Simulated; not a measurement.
# Sr2ZrGeO6: switching between distorted minima

Method: DFT PBE, scalar-relativistic, plane waves, PAW.

**1. The structure to begin with**

Symmetry: Fm-3m, No. 225, cubic system. Conventional cell: a = 7.998 Å, b = 7.998 Å, c = 7.998 Å, α = 90.00°, β = 90.00°, γ = 90.00°. Sr (site symmetry -43m) is surrounded by 12 O at 2.83 Å. Around Zr (site symmetry m-3m) lie 6 O at 2.08 Å. Around Ge (site symmetry m-3m) lie 6 O at 1.92 Å. Around O (site symmetry 4mm) lie 1 Ge at 1.92 Å and 1 Zr at 2.08 Å.

Structure file:

```cif
data_structure
_symmetry_space_group_name_H-M 'P 1'
_symmetry_Int_Tables_number 1
_cell_length_a 5.6554
_cell_length_b 5.6554
_cell_length_c 5.6554
_cell_angle_alpha 60.000
_cell_angle_beta 60.000
_cell_angle_gamma 60.000
_cell_volume 127.90
loop_
_atom_site_label
_atom_site_type_symbol
_atom_site_fract_x
_atom_site_fract_y
_atom_site_fract_z
_atom_site_occupancy
Sr1 Sr 0.25000 0.25000 0.25000 1
Sr2 Sr 0.75000 0.75000 0.75000 1
Zr1 Zr 0.50000 0.50000 0.50000 1
Ge1 Ge 0.00000 0.00000 0.00000 1
O1 O 0.76010 0.23990 0.23990 1
O2 O 0.23990 0.76010 0.76010 1
O3 O 0.23990 0.76010 0.23990 1
O4 O 0.76010 0.23990 0.76010 1
O5 O 0.23990 0.23990 0.76010 1
O6 O 0.76010 0.76010 0.23990 1
```

It goes back to a database entry, which need not be the stable form.

This cell was relaxed beforehand with the same method: volume 12.79 Å³/atom, gap on the mesh 4.13 eV.

**2. The reference cell**

The reference gives a free energy of -18984.6637 eV, pressure -0.01 GPa, largest force 0.001 eV/Å and gap on the mesh 4.13 eV. It was computed beforehand with the settings of the runs below.

**3. Relaxing from the mode frozen in at +0.15 Å**

input.yaml

```yaml
crystal:
  lattice:
    - [0.0, 3.998970112, 3.998970112]
    - [3.998970112, 0.0, 3.998970112]
    - [3.998970112, 3.998970112, 0.0]
  atoms:
    - { symbol: Sr, position: [0.25, 0.25, 0.25] }
    - { symbol: Sr, position: [0.75, 0.75, 0.75] }
    - { symbol: Zr, position: [0.5, 0.5, 0.5] }
    - { symbol: Ge, position: [0.0, 0.0, 0.0] }
    - { symbol: O, position: [0.7468338514, 0.2266428152, 0.2531661486] }
    - { symbol: O, position: [0.2531661486, 0.7733571848, 0.7468338514] }
    - { symbol: O, position: [0.2266428152, 0.7468338514, 0.2531661486] }
    - { symbol: O, position: [0.7733571848, 0.2531661486, 0.7468338514] }
    - { symbol: O, position: [0.2399044819, 0.2399044819, 0.7866188514] }
    - { symbol: O, position: [0.7600955181, 0.7600955181, 0.2133811486] }
basis:
  ecutwfc: 420
kpoints:
  mp_grid: { grid: [6, 6, 6] }
hamiltonian:
  xc: pbe
scf:
  occupations: { method: gaussian, width: 0.05 }
output:
  forces: true
  stress: true
  eigenvalues: true
relax:
  adjacent_minimum: "off"
  f_tol: 0.01
  max_steps: 60
```

Command:

```
$ dft run input.yaml --threads 2 --pin off --max-ram 5120MiB --backend cpu --events-out ev --progress --plain --runs-dir out
```

**Question.** How long does this run take on 2 threads of Arm Neoverse V1, shared host, and how much memory does it need?

About 72 s, with a peak of 0.66 GiB.
